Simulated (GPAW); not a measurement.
Write an ASE script for GPAW 26.7.0 that does the following.

```
Task                : relaxation of cell and atoms
Functional          : PBEsol
Dispersion          : D4
Potentials or basis : PAW data sets generated in the run's folder for this functional
Cutoff              : 800 eV
Basis               : pw
k mesh              : 5 × 5 × 3
Occupations         : fermi-dirac, width 0.05 eV
Spin                : no spin polarisation
Maxiter             : 150
Optimizer           : BFGS
Fmax                : 0.02 eV/Å
Max steps           : 60
Convergence         : density=1e-05 forces=0.0001
```

Crystal: MgAl2Si2.

```xyz
5
Lattice="4.0834 0.0000 0.0000 -2.0417 3.5363 0.0000 0.0000 0.0000 6.6795" Properties=species:S:1:pos:R:3 pbc="T T T"
Si    2.0417    1.1788    5.0519
Si    0.0000    2.3575    1.6276
Al    2.0417    1.1788    2.4400
Al    0.0000    2.3575    4.2395
Mg    0.0000    0.0000    0.0000
```

The cell comes from a database or a generator and needn't be the stable form of this composition.

These files were run (other wordings do the same):

run.py

```python
from ase import Atoms
from ase.calculators.mixing import SumCalculator
from ase.filters import FrechetCellFilter
from ase.io import write
from ase.optimize import BFGS
from dftd4.ase import DFTD4
from gpaw import GPAW, PW, setup_paths

setup_paths.insert(0, '.')

atoms = Atoms(['Si', 'Si', 'Al', 'Al', 'Mg'],
              cell=[[4.0833765636, 0.0, 0.0],
                    [-2.0416882818, 3.5363078373, 0.0],
                    [0.0, 0.0, 6.679463]],
              scaled_positions=[[0.6666666667, 0.3333333333, 0.756335],
                                [0.3333333333, 0.6666666667, 0.243665],
                                [0.6666666667, 0.3333333333, 0.365298],
                                [0.3333333333, 0.6666666667, 0.634702],
                                [0.0, 0.0, 0.0]],
              pbc=True)

calc = GPAW(mode=PW(800),
            xc='PBEsol',
            kpts={'size': (5, 5, 3), 'gamma': True},
            occupations={'name': 'fermi-dirac', 'width': 0.05},
            nbands=24,
            convergence={'density': 1e-05, 'forces': 0.0001},
            maxiter=150,
            txt='gpaw.txt')
atoms.calc = SumCalculator([calc, DFTD4(method='pbesol')])
opt = BFGS(FrechetCellFilter(atoms), trajectory='relax.traj', logfile='-')
done = opt.run(fmax=0.02, steps=60)
calc.write('gs.gpw')
write('result.traj', atoms)
print('Converged:', done)
print('Cell:', atoms.cell.cellpar().round(4))
print('Volume:', round(atoms.get_volume(), 4))
print(atoms.get_scaled_positions().round(5))
```

Potentials or basis: PAW data sets generated in the run's folder for this functional, pw.

Command:

```sh
$ gpaw-setup -f PBEsol Al Mg Si
$ OMP_NUM_THREADS=1 python run.py
```

It gave:

```yaml
Relaxed_volume: 18.47 Å³/atom
Relaxed_cell: a = 4.057 Å, b = 4.057 Å, c = 6.479 Å, α = 90.00°, β = 90.00°, γ = 120.00°
Space_group_after_relaxing_to_0.05_Å: P-3m1 (No. 164)
Energy_gained_by_relaxing: 8.7 meV/atom
Ionic_steps: 15
Pressure_after_relaxing: -0.1 GPa
Largest_force_after_relaxing: 0.008 eV/Å
Band_gap_on_the_k_mesh: none (metal or under the smearing width)
Dispersion_energy_per_atom: -0.175 eV
```

Caveat: the real-space grid changes only in steps as the cell moves; pairwise dispersion overbinds metals, which lowers pressure and volume.

It took 9.3 min on 1 thread of Arm Neoverse V2, with other jobs on the host, peak memory 0.47 GiB.
